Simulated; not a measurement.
# TaN: field gradients as cell or settings change, part 3 of 4

More tests of how the quadrupolar parameters of TaN respond to changes of cell, atoms or settings. The cell is an entry of the Crystallography Open Database (COD). Its positions were relaxed in an earlier run. Planned: z stretched by -3 %, ions relaxed; z stretched by -2 %, ions relaxed; z stretched by -1 %, ions relaxed; z stretched by +1 %, ions relaxed.

DFT, PBE, plane-wave PAW, default files, scalar-relativistic, frozen cores. Earlier steps stand in the parts before.

## Step 4: Z stretched by -1 %, ions relaxed

Input file input.yaml:

```yaml
crystal:
  lattice:
    - [3.0480019786, 0.0, 0.0]
    - [-1.5240009893, 2.6396471442, 0.0]
    - [0.0, 0.0, 4.86882]
  atoms:
    - { symbol: Ta, position: [0.0, 0.0, 0.0], spin: 2.0 }
    - { symbol: Ta, position: [0.0, 0.0, 0.5], spin: 2.0 }
    - { symbol: "N", position: [0.3333333333, 0.6666666667, 0.25] }
    - { symbol: "N", position: [0.6666666667, 0.3333333333, 0.75] }
magnetization:
  spin_polarized: true
kpoints:
  mp_grid: { grid: [18, 18, 10] }
scf:
  occupations: { method: fermi_dirac, width: 0.05 }
hamiltonian:
  xc: pbe
  pseudopotentials: { kind: paw, frozen_core: stored }
output:
  forces: true
  stress: true
  populations: true
  efg: { quadrupole_moments_barn: { Ta: 3.17, "N": 0.02044 } }
  write_density: true
  write_potential: true
  elf: true
  volumetric_format: npy
relax:
  f_tol: 0.02
  max_steps: 60
```

On the command line:

```console
$ dft run input.yaml --threads 1 --pin off --max-ram 3072MiB --backend cpu --events-out ev --progress --plain --runs-dir out
```

The program printed:

```text
Warning: output.stress: scf.convergence.dr2_threshold = 1e-7 eV (the SCF's general default) is looser than the 4e-10 eV advised for a printed stress (1e-10 eV for each atom of the cell: 4). What an SCF threshold leaves in a stress goes as its square root, and in the free energy as the threshold itself, and one threshold admits the most on a small cell: of the crystals measured, under no hybrid functional and no lock of the moments, on runs that ended without the residual-converged pass, on stresses that held no estimate of that error, the worst erred by over 100 MPa in a component at 1e-7 eV an atom and by under 5 at 1e-10. Every solve of this run answers to scf.convergence.dr2_threshold, and the tensor of one is reported: a single SCF on the reported geometry and on this run's grids (its basis.xc_grid and basis.ecutrho_ratio typed), with scf.convergence.dr2_threshold at 4e-10 eV or tighter, prints it and tightens no other solve. Else set scf.convergence.dr2_threshold to 4e-10 eV or tighter. The threshold is an SCF's pass mark: one that does not reach it within its budget of iterations ends unconverged, or closes short of it on a stop that the run arms, and scf.convergence.dr2_threshold's page says what that costs each kind of run
Warning: RAYON_NUM_THREADS=1 ignored (pool sized by the plan → 1); use --threads N
Ta: output.efg is read without spin–orbit coupling, which moves field gradients at and beside such atoms by some per cent and up to a factor of two; PAW files take it under magnetization.noncollinear and magnetization.spin_orbit
Engine: dft, x86_64-unknown-linux-gnu
Pseudopotentials: kind: paw
Pseudopotential: Ta, paw, valence charge 13, recommended cutoff 420 eV (normal), Ta.paw
Pseudopotential: N, paw, valence charge 5, recommended cutoff 420 eV (normal), N.paw
Functional definition: PBE
  parameter kappa = 0.804
  parameter beta = 0.06672455060314922
  exchange = pbe_x(kappa = kappa, mu = beta*pi^2/3)
  correlation = pbe_c(beta = beta)
Crystal: 4 atoms, lattice volume = 39.173 Å³
Basis set: ecut = 420 eV, 761 PW (Γ), exchange–correlation on 48×48×72 points (8 copies of the dense FFT grid, shifted against one another)
Bands: 24, of which v1, the nominal top of the filled ones, is band 18 counted from 1 (17 counted from 0)
Symmetry: 24 space group operations
Space group: P63/mmc (ITA 194), of the structure as read, at distance tolerance 3.4e-5 Å
Magnetic group: BNS 194.263 (UNI 1493), of the structure as read, at distance tolerance 3.4e-5 Å
k-points: 222 of 3240
Non-local potential: Ta, projectors of the file, l = 0: 3, l = 1: 2, l = 2: 2, l = 3: 1
Non-local potential: N, projectors of the file, l = 0: 2, l = 1: 2, l = 2: 1
PAW form: soft (Blöchl's): semilocal exchange-correlation on the pseudo side does not see the compensation charge
PAW one-centre angular grid: Ta, 590 points (default); XC on 64 Gauss nodes
PAW one-centre angular grid: N, 110 points (default); XC on 64 Gauss nodes
Initial density: superposition of atomic densities (chi_scale 0.1, normalization cell, long waves kept (reshape's long-wave potential 0.00 eV rms))
Starting moments: Σ|m| = 4 μB on 2 of 4 sites
Initial wavefunctions: pseudopotential atomic-orbital guess
Functional: x = pbe(κ = 0.804, μ = 0.2195149727645171), c = pbe(β = 0.06672455060314922)
SCF iter   1: F=—  HF=-20631.225448 eV  |F-HF|=—  |Δ(HF+E_count)|=         —  Δρ=5.39e-2 (↑5.14e-2 ↓5.39e-2)  dr2=2.16e0  dr2_m=5.00e-1  M=1.618 μB ∫|m|=1.723 μB  β_m=0.30  ethr=3.10e-3  ⟨swp⟩=6.0  Hψ=49067  notcnv=0
Mixer restart at iter 1: flushing history
preconditioner: auto → Kerker (q_TF=auto, 2.690 Å⁻¹)  [metal: Δε(μ)=0.003 eV  Ē_g=11.843 eV  σ=0.050 eV  W_gap=0.01  n_scr=10 (ndim 8)  ℏωp=26.5 eV  f_vac=0.000  D(μ)=1.87/eV (n_scr^D=22)]
spin=Collinear: Kerker preconditioning applied to the charge; magnetization (m = ρ↑ − ρ↓) channel mixes plain (no charge-response kernel on spin).
SCF iter   2: F=—  HF=-20631.641520 eV  |F-HF|=—  |Δ(HF+E_count)|=   4.16e-1  Δρ=3.97e-2 (↑3.68e-2 ↓3.97e-2)  dr2=8.53e-1  dr2_m=3.15e-1  M=1.376 μB ∫|m|=1.474 μB  β_m=0.58  ethr=3.10e-3  ⟨swp⟩=2.0  Hψ=15998  notcnv=0  defer=309
SCF iter   3: F=—  HF=-20632.930892 eV  |F-HF|=—  |Δ(HF+E_count)|=    1.29e0  Δρ=1.65e-2 (↑1.36e-2 ↓1.65e-2)  dr2=1.05e-1  dr2_m=5.86e-2  M=0.712 μB ∫|m|=0.779 μB  β_m=0.79  ethr=2.37e-3  ⟨swp⟩=2.5  Hψ=17582  notcnv=0  defer=339
SCF iter   4: F=—  HF=-20633.191968 eV  |F-HF|=—  |Δ(HF+E_count)|=         —  Δρ=5.21e-3 (↑5.05e-3 ↓5.21e-3)  dr2=2.69e-3  dr2_m=8.25e-3  M=0.114 μB ∫|m|=0.144 μB  β_m=0.79  ethr=2.91e-4  ⟨swp⟩=2.4  Hψ=21276  notcnv=0  defer=287
Mixer restart at iter 4: flushing history
SCF iter   5: F=—  HF=-20633.205179 eV  |F-HF|=—  |Δ(HF+E_count)|=   1.32e-2  Δρ=2.36e-3 (↑2.17e-3 ↓2.36e-3)  dr2=3.30e-4  dr2_m=1.71e-3  M=0.057 μB ∫|m|=0.072 μB  β_m=0.90  ethr=7.48e-6  ⟨swp⟩=2.1  Hψ=19543  notcnv=0  defer=265
SCF iter   6: F=—  HF=-20633.207240 eV  |F-HF|=—  |Δ(HF+E_count)|=   2.06e-3  Δρ=3.33e-4 (↑3.33e-4 ↓2.63e-4)  dr2=1.81e-5  dr2_m=2.83e-5  M=0.008 μB ∫|m|=0.011 μB  β_m=0.94  ethr=9.17e-7  ⟨swp⟩=2.1  Hψ=19185  notcnv=0  defer=303
SCF iter   7: F=—  HF=-20633.207289 eV  |F-HF|=—  |Δ(HF+E_count)|=   4.87e-5  Δρ=1.03e-4 (↑6.80e-5 ↓1.03e-4)  dr2=8.61e-6  dr2_m=4.72e-7  M=0.001 μB ∫|m|=0.001 μB  β_m=0.94  ethr=5.02e-8  ⟨swp⟩=2.4  Hψ=20839  notcnv=0  defer=303
SCF iter   8: F=—  HF=-20633.207291 eV  |F-HF|=—  |Δ(HF+E_count)|=   2.72e-6  Δρ=2.16e-5 (↑2.16e-5 ↓1.07e-5)  dr2=3.40e-7  dr2_m=2.14e-8  M=0.000 μB ∫|m|=0.000 μB  β_m=0.97  ethr=2.39e-8  ⟨swp⟩=2.0  Hψ=14864  notcnv=0  defer=303
SCF iter   9: F=—  HF=-20633.207291 eV  |F-HF|=—  |Δ(HF+E_count)|=   2.18e-9  Δρ=3.83e-6 (↑3.83e-6 ↓2.97e-6)  dr2=1.82e-8  dr2_m=4.51e-10  M=-0.000 μB ∫|m|=0.000 μB  β_m=0.99  ethr=9.45e-10  ⟨swp⟩=2.0  Hψ=16237  notcnv=0  defer=303
SCF iter  10: F=—  HF=-20633.207291 eV  |F-HF|=—  |Δ(HF+E_count)|=   2.30e-9  Δρ=9.69e-7 (↑8.70e-7 ↓9.69e-7)  dr2=8.46e-10  dr2_m=1.29e-10  M=-0.000 μB ∫|m|=0.000 μB  β_m=0.99  ethr=5.05e-11  ⟨swp⟩=1.6  Hψ=13183  notcnv=0  defer=303
SCF iter  11: F=-20633.207291 eV  HF=-20633.207291 eV  |F-HF|=7.28e-12  |Δ(HF+E_count)|=  1.64e-10  Δρ=1.68e-7 (↑1.68e-7 ↓1.05e-7)  dr2=2.54e-11  dr2_m=1.64e-12  M=-0.000 μB ∫|m|=0.000 μB  ethr=2.35e-12  ⟨swp⟩=4.6  Hψ=51648  notcnv=0
WARN: the starting moments were not kept: the SCF closed with an absolute magnetisation of 1.4e-6 μB, where they sum to 4 μB in size (2 sites). That is at most 0.1 of that sum. Measured as dr2_m measures the in/out step, that magnetisation stands 3.1e-13 eV from none, at or under the dr2_threshold of 1.0e-7 eV: it is no larger than a step whose dr2_m would equal this threshold. The system may hold no moment; this SCF shows only that its start led to no more than that. To try another start: raise the starting moments (crystal.atoms[].spin, magnetization.per_species, magnetization.initial_magnetization, or on a non-collinear deck that types none of these the spinor_matrix: blocks that start its atoms; where the total moment is fixed, keep their sum and leave initial_magnetization as it is; typed ones take the place of any that the run laid by itself, positive ones on a crystal's lanthanoids without a Hubbard term where scf.initial_density.shell_occupations: [] is typed) or, if the notice of its spin-set hold's release reads "site moments contracting" or "site moments show no strong build", lengthen the hold (scf.mixing.spin_hold: { on: { confirm: 4 } }). Each may lead to a state that holds a moment. A second SCF, from the converged charge density, with the starting moments and any scf.initial_density.shell_occupations laid on it anew, would have followed, and was not run: the deck does not ask for one (magnetization.retry_lost_moments is false, the default). To let it run, set magnetization.retry_lost_moments: true and run the deck again, where that key's refused combinations let it; where memory then withholds it, that run's warning says so.
SCF 1 converged in 11 iterations: F = -20633.207291 eV  dr2 = 2.54e-11
relax step   1: F+E_penalty+E_count = -20633.20729123 eV  Δ(F+E_penalty+E_count) = +0.000e0 eV  max|allowed force component| = 3.238e-17 eV/Å  Δτ_max = 0.0000 Å  (11 SCF iters, accepted)
NSCF: frozen V_eff on 222 k-points
the search or the solves at the SCF's close seem to have found levels that the self-consistency loop had missed (the run counts 1). By its estimate they hold under 1e-12 electrons; where the run keeps them, the occupations were computed again with them
SCF converged after 11 iterations
Magnetization: -0.0000 μB (18.0000 up, 18.0000 down)
Absolute magnetization: 0.0000 μB (∫|ρ↑−ρ↓|, with the PAW one-centre terms)
Spin contamination: 0.0000 ħ² per cell (⟨S²⟩ above its minimum at these occupations)
Per-site moments (μB) at R_I (Å): [(-1.0676663342303327e-7, 0.8826304856940947), (-1.0676663341357786e-7, 0.8826304856940947), (2.503269626461298e-7, 0.8826304856940947), (2.503269625621164e-7, 0.8826304856940947)]
Free energy (F): -20633.207291 eV
Harris-Foulkes:  -20633.207291 eV  (|F-HF|=7.28e-12)
Internal energy: -20633.189498 eV  (E = F + TS)
E sigma→0 (E₀):  -20633.198395 eV
Entropy (-TS):   -0.017793 eV (-4.448 meV/atom)
Fermi energy:    23.210216 eV
--- Per-component energies (eV) ---
  E_band       = -24.994485
  E_kinetic    = 1024.006431
  E_local      = -1141.141847  (includes V_loc(G=0)·N_el)
  E_nonlocal   = 125.860929
  E_hartree    = 404.547448
  E_xc         = -565.954775
  E_vxc        = -572.774134  (∫ρ·V_xc dr)
  E_paw        = -17052.612558  (= ΣΔE_a)
  E_vpaw       = -270.041323  (= ΣTr[D̂ρ^β])
  E_aug_tail   = 0.000611  (compensation charges beyond the density's cutoff)
  E_ewald      = -3427.895737
  E_smearing   = -0.017793  (= −TS)
  E_closure    = -0.000000  (closes the sum)
  Σ components = -20633.207291   (vs F -20633.207291, Δ=0.00e0)
--- Forces (eV/Å), atoms counted from 1 ---
  atom   1  Ta     0.00000000    -0.00000000     0.00000000
  atom   2  Ta     0.00000000    -0.00000000    -0.00000000
  atom   3  N      0.00000000    -0.00000000     0.00000000
  atom   4  N      0.00000000     0.00000000     0.00000000
  max |Σ_I F_I| component: 1.85e-17 eV/Å
--- Stress (GPa, compression-positive) ---
       36.066429       0.000000       0.000000
        0.000000      36.066429       0.000000
        0.000000       0.000000     126.760305
  P = ⅓ Tr σ = 66.2977 GPa (662.977 kbar)
--- PAW observables at the nuclei: V_zz in 10²¹ V/m², potentials from the cell's mean, atoms counted from 1 ---
  atom   1  Ta V_zz =   -17.918588   η = 0.0000   by run symmetry: allowed   C_q = -1373.4644 MHz
            electrostatic potential = -14504.936220 V   contact ρ = 8154456.810914 e/Å³   contact ρ_s (e/Å³): all electrons -0.000009, valence -0.000008
  atom   2  Ta V_zz =   -17.918588   η = 0.0000   by run symmetry: allowed   C_q = -1373.4644 MHz
            electrostatic potential = -14504.936220 V   contact ρ = 8154456.810914 e/Å³   contact ρ_s (e/Å³): all electrons -0.000009, valence -0.000008
  atom   3  N  V_zz =    +0.571898   η = 0.0000   by run symmetry: allowed   C_q = +0.2827 MHz
            electrostatic potential = -532.544689 V   contact ρ = 1413.806250 e/Å³   contact ρ_s (e/Å³): all electrons +0.000002, valence +0.000003
  atom   4  N  V_zz =    +0.571898   η = 0.0000   by run symmetry: allowed   C_q = +0.2827 MHz
            electrostatic potential = -532.544689 V   contact ρ = 1413.806250 e/Å³   contact ρ_s (e/Å³): all electrons +0.000002, valence +0.000003
--- Band table (eV; the first three rows and the last of 444) ---
  k-point 0 ↑: bands = ["-45.6604", "-45.3209", "-14.0737", "-12.1042", "-12.1042", "-11.6939", "-11.6939", "-10.7965", "4.1537", "7.5982", "13.0364", "15.1629", "15.1629", "17.8495", "19.5154", "19.5154", "19.5888", "21.2316", "21.2316", "22.6036", "22.6036", "26.0993", "27.5001", "28.4235"]
  k-point 1 ↑: bands = ["-45.6523", "-45.3294", "-14.0060", "-12.0946", "-12.0946", "-11.7045", "-11.7045", "-10.8943", "4.2284", "7.4731", "13.2007", "15.2292", "15.2292", "17.8843", "19.2574", "19.2574", "19.5897", "21.3202", "21.3202", "22.8668", "22.8668", "26.2772", "27.4641", "28.1587"]
  k-point 2 ↑: bands = ["-45.6286", "-45.3539", "-13.8070", "-12.0667", "-12.0667", "-11.7349", "-11.7349", "-11.1710", "4.4431", "7.1399", "13.6496", "15.4255", "15.4255", "17.7828", "18.6727", "18.6727", "19.8366", "21.5827", "21.5827", "23.4200", "23.4200", "26.7536", "27.2097", "27.5733"]
  k-point 221 ↓: bands = ["-45.4339", "-45.4339", "-12.5028", "-12.5028", "-12.4583", "-12.4583", "-12.3795", "-12.3795", "6.4939", "6.4939", "14.7723", "14.7723", "16.2954", "16.2954", "17.0721", "17.0721", "22.7914", "22.7914", "24.5103", "24.5103", "25.7419", "25.7419", "28.2889", "28.2889"]
--- Relaxed structure (1 steps of the walk, 1 accepted, 0 SCFs on fresh bases) ---
  F+E_penalty+E_count = -20633.20729123 eV   max|allowed force component| = 3.238e-17 eV/Å
  atoms:
    - { symbol: Ta, position: [0.0, 0.0, 0.0] }
    - { symbol: Ta, position: [0.0, 0.0, 0.4999999999999999] }
    - { symbol: N, position: [0.33333333333333326, 0.6666666666666665, 0.24999999999999994] }
    - { symbol: N, position: [0.6666666666666665, 0.33333333333333326, 0.7499999999999999] }
--- Löwdin populations: 4 sites ---
  site symbol       q [e]    m [muB]
     0     Ta     12.2626    -0.0000
     1     Ta     12.2626    -0.0000
     2      N      5.6681     0.0000
     3      N      5.6681     0.0000
  spilling = 0.003854 (of n_electrons = 36.000000)
```

Run time: 86 s. Hardware: 1 thread of Intel Xeon at 2.50GHz (Skylake/Cascade Lake), shared host; peak memory 0.68 GiB.

No atom moved: the forces were under the tolerance from the start.

At the end: no gap over 0.1 eV on the mesh, largest force 0.000 eV/Å, pressure 66.3 GPa.

Beside the values of step 2 (V_zz in 10²¹ V/m²):

| site | atoms | V_zz, step 2 | V_zz, step 4 | η, step 2 | η, step 4 |
| --- | --- | --- | --- | --- | --- |
| Ta | 1, 2 | -16.25 | -17.92 | 0.00 | 0.00 |
| N | 3, 4 | 0.65 | 0.57 | 0.00 | 0.00 |

The sizes of the gradients above 0.15 moved by 12 % at N (0.65 to 0.57). With rigid cores the core electrons don't respond to the crystal's field.

[end of part 3 of 4]
